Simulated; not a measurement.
# Be: one candidate of a structure search, part 2 of 2

Where does this trial cell of Be go when cell and atoms are let free?

DFT PBE, scalar-relativistic, plane waves, PAW.

### Step 4. Full relaxation

The end of the coarse run is made exact in the group found at a tolerance of 0.06 Å and reduced to its primitive cell, now 1 atoms.

Input file input.yaml:

```yaml
crystal:
  lattice:
    - [0.0, 1.5789579829, 1.5789579829]
    - [1.5789579829, 0.0, 1.5789579829]
    - [1.5789579829, 1.5789579829, 0.0]
  atoms:
    - { symbol: Be, position: [0.0, 0.0, 0.0] }
basis:
  ecutwfc: 420
kpoints:
  mp_grid: { grid: [30, 30, 30] }
hamiltonian:
  xc: pbe
scf:
  occupations: { method: gaussian, width: 0.1 }
output:
  forces: true
  stress: true
  eigenvalues: true
  write_density: true
  write_potential: true
  elf: true
  volumetric_format: npy
relax:
  adjacent_minimum: "off"
  f_tol: 0.01
  max_steps: 80
  cell: { stress_tol: 0.05 }
```

Command:

```bash
dft run input.yaml --threads 1 --pin off --max-ram 2560MiB --backend cpu --events-out ev --progress --plain --runs-dir out
```

What it wrote:

```text
Warning: RAYON_NUM_THREADS=1 ignored (pool sized by the plan → 1); use --threads N
Engine: dft, aarch64-unknown-linux-gnu
Pseudopotentials: kind: paw
Pseudopotential: Be, paw, valence charge 2, recommended cutoff 420 eV (normal), Be.paw
Functional definition: PBE
  parameter kappa = 0.804
  parameter beta = 0.06672455060314922
  exchange = pbe_x(kappa = kappa, mu = beta*pi^2/3)
  correlation = pbe_c(beta = beta)
Crystal: 1 atoms, lattice volume = 7.873 Å³
Basis set: ecut = 420 eV, 169 PW (Γ), exchange–correlation on 30×30×30 points (8 copies of the dense FFT grid, shifted against one another)
Bands: 5, of which v1, the nominal top of the filled ones, is band 1 counted from 1 (0 counted from 0)
Symmetry: 48 space group operations
Space group: Fm-3m (ITA 225), of the structure as read, at distance tolerance 2.0e-5 Å
k-points: 752 of 27000
Non-local potential: Be, projectors of the file, l = 0: 2, l = 1: 2, l = 2: 1
PAW form: soft (Blöchl's): semilocal exchange-correlation on the pseudo side does not see the compensation charge
PAW one-centre angular grid: Be, 110 points (default); XC on 64 Gauss nodes
Initial density: superposition of atomic densities (neutral atoms: chi_scale 0, normalization atom), corrected by the library's trained network
Initial wavefunctions: pseudopotential atomic-orbital guess
Functional: x = pbe(κ = 0.804, μ = 0.2195149727645171), c = pbe(β = 0.06672455060314922)
SCF iter   1: F=—  HF=-92.682878 eV  |F-HF|=—  |Δ(HF+E_count)|=         —  Δρ=1.23e-3  dr2=4.92e-5  ethr=1.77e-3  ⟨swp⟩=4.8  Hψ=34899  notcnv=0
preconditioner: auto → none  [metal: Δε(μ)=0.017 eV  Ē_g=18.610 eV  σ=0.100 eV  W_gap=0.10  n_scr=0 (ndim 8)  ℏωp=18.7 eV  f_vac=0.000  D(μ)=0.10/eV (n_scr^D=0)]
SCF iter   2: F=—  HF=-92.682899 eV  |F-HF|=—  |Δ(HF+E_count)|=   2.14e-5  Δρ=6.35e-4  dr2=1.31e-5  ethr=2.46e-6  ⟨swp⟩=1.5  Hψ=10161  notcnv=0
iter 3 did not close the SCF: its close was put off for the readings that it lacked (scf_convergence_deferred on its scf_iter line)
SCF iter   3: F=-92.682883 eV  HF=-92.682883 eV  |F-HF|=3.16e-9  |Δ(HF+E_count)|=   1.59e-5  Δρ=5.84e-6  dr2=1.61e-9  ethr=6.56e-7  ⟨swp⟩=1.0  Hψ=3784  notcnv=0
iter 4 did not close the SCF: its close was put off for the readings that it lacked (scf_convergence_deferred on its scf_iter line)
SCF iter   4: F=-92.682883 eV  HF=-92.682883 eV  |F-HF|=1.19e-11  |Δ(HF+E_count)|=   1.92e-8  Δρ=1.01e-6  dr2=2.51e-11  ethr=8.06e-11  ⟨swp⟩=2.0  Hψ=4555  notcnv=0
iter 5 did not close the SCF: its close was put off for the readings that it lacked (scf_convergence_deferred on its scf_iter line)
SCF iter   5: F=-92.682883 eV  HF=-92.682883 eV  |F-HF|=4.41e-13  |Δ(HF+E_count)|=  1.34e-11  Δρ=1.27e-7  dr2=2.43e-13  ethr=1.26e-12  ⟨swp⟩=2.0  Hψ=4540  notcnv=0
SCF iter   6: F=-92.682883 eV  HF=-92.682883 eV  |F-HF|=2.84e-14  |Δ(HF+E_count)|=  4.26e-13  Δρ=1.70e-8  dr2=6.44e-15  ethr=1.00e-12  ⟨swp⟩=2.1  Hψ=9873  notcnv=0
SCF 1 converged in 6 iterations: F = -92.682883 eV  dr2 = 6.44e-15
relax step   1: F+E_penalty+E_count = -92.68288313 eV  Δ(F+E_penalty+E_count) = +0.000e0 eV  max|allowed force component| = 0.000e0 eV/Å  Δτ_max = 0.0000 Å  P = -0.123 GPa  Ω = 7.873 Å³  (6 SCF iters, accepted)
Crystal: 1 atoms, lattice volume = 7.869 Å³
Initial density: handed on by an earlier stage of this run
Initial wavefunctions: those handed on with the density
iter 1 solved again at ethr=1.37e-10 eV; its pass at ethr=3.10e-3 eV (dr2=2.73e-9 eV) is discarded
SCF iter   1: F=—  HF=-92.682866 eV  |F-HF|=—  |Δ(HF+E_count)|=         —  Δρ=1.10e-5  dr2=2.75e-9  ethr=1.37e-10  ⟨swp⟩=2.5  Hψ=37591  notcnv=0
preconditioner: auto → none  [metal: Δε(μ)=0.018 eV  Ē_g=18.618 eV  σ=0.100 eV  W_gap=0.10  n_scr=0 (ndim 8)  ℏωp=18.7 eV  f_vac=0.000  D(μ)=0.10/eV (n_scr^D=0)]
SCF iter   2: F=-92.682887 eV  HF=-92.682887 eV  |F-HF|=3.11e-9  |Δ(HF+E_count)|=   2.12e-5  Δρ=5.50e-6  dr2=6.48e-10  ethr=1.37e-10  ⟨swp⟩=5.0  Hψ=8346  notcnv=0
SCF 2 converged in 2 iterations: F = -92.682887 eV  dr2 = 6.48e-10
relax step   2: F+E_penalty+E_count = -92.68288687 eV  Δ(F+E_penalty+E_count) = -3.737e-6 eV  max|allowed force component| = 0.000e0 eV/Å  Δτ_max = 0.0000 Å  P = -0.060 GPa  Ω = 7.869 Å³  energy of the carried Pulay correction = +1.345e-6 eV  (2 SCF iters, dr2 threshold 3.78e-8 eV, accepted)
Crystal: 1 atoms, lattice volume = 7.865 Å³
iter 1 solved again at ethr=2.77e-10 eV; its pass at ethr=3.10e-3 eV (dr2=5.54e-9 eV) is discarded
SCF iter   1: F=—  HF=-92.682868 eV  |F-HF|=—  |Δ(HF+E_count)|=         —  Δρ=1.59e-5  dr2=5.56e-9  ethr=2.77e-10  ⟨swp⟩=2.1  Hψ=37202  notcnv=0
preconditioner: auto → none  [metal: Δε(μ)=0.016 eV  Ē_g=18.624 eV  σ=0.100 eV  W_gap=0.09  n_scr=0 (ndim 8)  ℏωp=18.7 eV  f_vac=0.000  D(μ)=0.09/eV (n_scr^D=0)]
SCF iter   2: F=-92.682889 eV  HF=-92.682889 eV  |F-HF|=6.36e-9  |Δ(HF+E_count)|=   2.12e-5  Δρ=7.96e-6  dr2=1.34e-9  ethr=2.77e-10  ⟨swp⟩=3.1  Hψ=11426  notcnv=0
SCF 3 converged in 2 iterations: F = -92.682889 eV  dr2 = 1.34e-9
relax step   3: F+E_penalty+E_count = -92.68288885 eV  Δ(F+E_penalty+E_count) = -1.989e-6 eV  max|allowed force component| = 0.000e0 eV/Å  Δτ_max = 0.0000 Å  P = +0.000 GPa  Ω = 7.865 Å³  energy of the carried Pulay correction = +2.614e-6 eV  (2 SCF iters, dr2 threshold 8.90e-9 eV, accepted)
Initial wavefunctions: pseudopotential atomic-orbital guess (no wavefunctions were taken with the density)
iter 1 solved again at ethr=5.30e-10 eV; its pass at ethr=3.10e-3 eV (dr2=1.06e-8 eV) is discarded
SCF iter   1: F=—  HF=-92.682865 eV  |F-HF|=—  |Δ(HF+E_count)|=         —  Δρ=8.27e-6  dr2=1.39e-9  ethr=5.30e-10  ⟨swp⟩=3.1  Hψ=47106  notcnv=0
SCF iter   2: F=—  HF=-92.682887 eV  |F-HF|=—  |Δ(HF+E_count)|=   2.13e-5  Δρ=4.19e-6  dr2=3.59e-10  ethr=6.97e-11  ⟨swp⟩=2.0  Hψ=4521  notcnv=0
SCF iter   3: F=-92.682887 eV  HF=-92.682887 eV  |F-HF|=8.38e-13  |Δ(HF+E_count)|=   1.34e-9  Δρ=2.50e-7  dr2=1.47e-12  ethr=1.00e-12  ⟨swp⟩=3.0  Hψ=11303  notcnv=0
SCF 4 converged in 3 iterations: F = -92.682887 eV  dr2 = 1.47e-12
relax step   4: F+E_penalty+E_count = -92.68288661 eV  Δ(F+E_penalty+E_count) = +2.241e-6 eV  max|allowed force component| = 0.000e0 eV/Å  Δτ_max = 0.0000 Å  P = +0.001 GPa  Ω = 7.865 Å³  stress off target by 5.84e-4 GPa  SCF on the basis re-selected at this cell (its energy is not comparable with the rows above)  (3 SCF iters)
basis re-selected at this cell: Δ(F+E_penalty+E_count) = +2.241e-6 eV, ΔP = +0.000 GPa vs the last step (what re-selecting the basis moved, of the pressure what is left beyond the Pulay correction that the steps carried, after the strain that the cell walked since its last selection, with what the two solves' SCF thresholds leave and, on support functions, any second-order correction that the steps lacked; it is no measure of the basis error at this ecutwfc). This SCF's stress stands 5.84e-4 GPa from its target on what of the cell is left free (relax.cell.stress_tol is 5.00e-2 GPa) and its largest allowed force component is 0.00e0 eV/Å (relax.f_tol is 1.00e-2 eV/Å): within both
SCF converged after 3 iterations
Free energy (F): -92.682887 eV
Harris-Foulkes:  -92.682887 eV  (|F-HF|=8.38e-13)
Internal energy: -92.682413 eV  (E = F + TS)
E sigma→0 (E₀):  -92.682650 eV
Entropy (-TS):   -0.000474 eV (-0.474 meV/atom)
Fermi energy:    8.688116 eV
--- Per-component energies (eV) ---
  E_band       = 6.283336
  E_kinetic    = 21.276898
  E_local      = 2.893607  (includes V_loc(G=0)·N_el)
  E_nonlocal   = 4.324350
  E_hartree    = 0.022347
  E_xc         = -19.812892
  E_vxc        = -20.844674  (∫ρ·V_xc dr)
  E_paw        = -59.559613  (= ΣΔE_a)
  E_vpaw       = -1.411539  (= ΣTr[D̂ρ^β])
  E_aug_tail   = -0.000001  (compensation charges beyond the density's cutoff)
  E_ewald      = -41.827109
  E_smearing   = -0.000474  (= −TS)
  E_closure    = 0.000000  (closes the sum)
  Σ components = -92.682887   (vs F -92.682887, Δ=0.00e0)
--- Forces (eV/Å), atoms counted from 1 ---
  atom   1  Be     0.00000000     0.00000000     0.00000000
  max |Σ_I F_I| component: 2.31e-33 eV/Å
--- Stress (GPa, compression-positive) ---
        0.000584       0.000000       0.000000
        0.000000       0.000584       0.000000
        0.000000       0.000000       0.000584
  P = ⅓ Tr σ = 0.0006 GPa (0.006 kbar)
--- Band table (eV; the first three rows and the last of 752) ---
  k-point 0: bands = ["-3.2060", "28.1289", "28.1289", "28.1289", "37.7788"]
  k-point 1: bands = ["-3.1692", "27.8265", "28.0637", "28.0637", "37.1564"]
  k-point 2: bands = ["-3.0587", "26.9572", "27.8806", "27.8806", "36.4093"]
  k-point 751: bands = ["9.1686", "10.1285", "11.8142", "18.8999", "34.1043"]
--- Relaxed structure (3 steps of the walk, 3 accepted, 1 SCFs on fresh bases) ---
  F+E_penalty+E_count = -92.68288661 eV   max|allowed force component| = 0.000e0 eV/Å   (the final SCF, on the basis selected at the relaxed cell)
  cell:  # Å, volume = 7.8649 Å³
    - [4.5603579694415534e-33, 1.5784114729007737, 1.5784114729007737]
    - [1.5784114729007737, 3.261038101053178e-33, 1.5784114729007737]
    - [1.5784114729007737, 1.5784114729007737, 3.439376122204523e-33]
  atoms:
    - { symbol: Be, position: [0.0, 0.0, 0.0] }
```

Run time: 14 s. Hardware: 1 thread of Arm Neoverse V1, shared host; peak memory 0.33 GiB.

The steps of the relaxation:

| step | E - E(step 1) (eV/cell) | largest force component (eV/Å) | pressure (GPa) | volume (Å³) |
| --- | --- | --- | --- | --- |
| 1 | 0.0000 | 0.0000 | -0.12 | 7.87 |
| 2 | 0.0000 | 0.0000 | -0.06 | 7.87 |
| 3 | 0.0000 | 0.0000 | 0.00 | 7.86 |
| 4 | 0.0000 | 0.0000 | 0.00 | 7.86 |

Step 1 is the start. Step 4 repeats the geometry before it on a plane-wave basis chosen anew for that cell, so its energy need not be comparable with the rows above.

Lengths and angles in the start's conventional setting:

|  | before | after | change |
| --- | --- | --- | --- |
| a (Å) | 3.158 | 3.157 | 0.0 % |
| b (Å) | 3.158 | 3.157 | 0.0 % |
| c (Å) | 3.158 | 3.157 | 0.0 % |
| volume (Å³/atom) | 7.87 | 7.86 | -0.1 % |
| shortest distance (Å) | 2.233 | 2.232 | 0.0 % |
| space group (0.01 Å) | Fm-3m | Fm-3m | same |

Forces and stress were held to the start's 48 operations: a distortion of lower symmetry was not tested.

Axes a, b and c in the maps are those of this run's conventional cell (a, b, c = 3.157, 3.157, 3.157 Å).

Density in a lattice plane of the grid's cell (edges 3.16 and 3.16 Å, at 0.000 of the third edge), which holds Be.

Values in e/Å³, 12 rows by 12 columns:
```
0.13 0.18 0.25 0.26 0.25 0.23 0.23 0.23 0.25 0.26 0.25 0.18
0.23 0.25 0.27 0.27 0.26 0.25 0.24 0.25 0.26 0.27 0.27 0.25
0.26 0.26 0.27 0.27 0.27 0.26 0.26 0.26 0.27 0.27 0.27 0.26
0.24 0.25 0.26 0.27 0.27 0.25 0.23 0.25 0.27 0.27 0.26 0.25
0.23 0.23 0.25 0.26 0.25 0.18 0.13 0.18 0.25 0.26 0.25 0.23
0.22 0.23 0.24 0.26 0.23 0.13 0.05 0.13 0.23 0.26 0.24 0.23
0.23 0.23 0.25 0.26 0.25 0.18 0.13 0.18 0.25 0.26 0.25 0.23
0.24 0.25 0.26 0.27 0.27 0.25 0.23 0.25 0.27 0.27 0.26 0.25
0.26 0.26 0.27 0.27 0.27 0.26 0.26 0.26 0.27 0.27 0.27 0.26
0.23 0.25 0.27 0.27 0.26 0.25 0.24 0.25 0.26 0.27 0.27 0.25
0.13 0.18 0.25 0.26 0.25 0.23 0.23 0.23 0.25 0.26 0.25 0.18
0.05 0.13 0.23 0.26 0.24 0.23 0.22 0.23 0.24 0.26 0.23 0.13
```
Columns run along the first of these edges and rows up along the second, over one cell in 12 and 12 even steps from the bottom left corner. Atoms in the plane (fractional): Be at (0.00, 0.00), Be at (0.50, 0.50).

ELF in the same plane.

Values, 12 rows by 12 columns:
```
0.01 0.04 0.22 0.47 0.54 0.53 0.51 0.53 0.54 0.47 0.22 0.04
0.13 0.22 0.42 0.57 0.58 0.54 0.52 0.54 0.58 0.57 0.42 0.22
0.41 0.47 0.57 0.62 0.57 0.47 0.41 0.47 0.57 0.62 0.57 0.47
0.52 0.54 0.58 0.57 0.42 0.22 0.13 0.22 0.42 0.57 0.58 0.54
0.51 0.53 0.54 0.47 0.22 0.04 0.01 0.04 0.22 0.47 0.54 0.53
0.50 0.51 0.52 0.41 0.13 0.01 0.00 0.01 0.13 0.41 0.52 0.51
0.51 0.53 0.54 0.47 0.22 0.04 0.01 0.04 0.22 0.47 0.54 0.53
0.52 0.54 0.58 0.57 0.42 0.22 0.13 0.22 0.42 0.57 0.58 0.54
0.41 0.47 0.57 0.62 0.57 0.47 0.41 0.47 0.57 0.62 0.57 0.47
0.13 0.22 0.42 0.57 0.58 0.54 0.52 0.54 0.58 0.57 0.42 0.22
0.01 0.04 0.22 0.47 0.54 0.53 0.51 0.53 0.54 0.47 0.22 0.04
0.00 0.01 0.13 0.41 0.52 0.51 0.50 0.51 0.52 0.41 0.13 0.01
```
Columns run along the first of these edges and rows up along the second, over one cell in 12 and 12 even steps from the bottom left corner. Atoms in the plane (fractional): Be at (0.00, 0.00), Be at (0.50, 0.50).

Both are smooth fields of the valence electrons: close to the nuclei they are not physical.

The highest ELF values outside the cores: 0.69 between the atoms, 1.4 Å from Be.

### Step 5. Summary of results

What follows sums up all 2 parts. Changes of volume or cell count from the first structure of part 1.

| quantity | value |
| --- | --- |
| symmetry at the end (tolerance 0.05 Å) | space group Fm-3m (No. 225) |
| conventional cell | a = 3.157 Å, b = 3.157 Å, c = 3.157 Å, α = 90.00°, β = 90.00°, γ = 90.00° |
| volume | 7.86 Å³/atom |
| energy over the standard state | +0.08 eV/atom |
| gap on the mesh | none (metal) |

**Reading.** The symmetry goes from space group P2/m (No. 10) to space group Fm-3m (No. 225), and the volume per atom shrinks by 4.2 % from the first guess. It lies above the element's standard state, so it is metastable at best. No finished test with a distortion of lower symmetry is shown, so the end may be a saddle point.
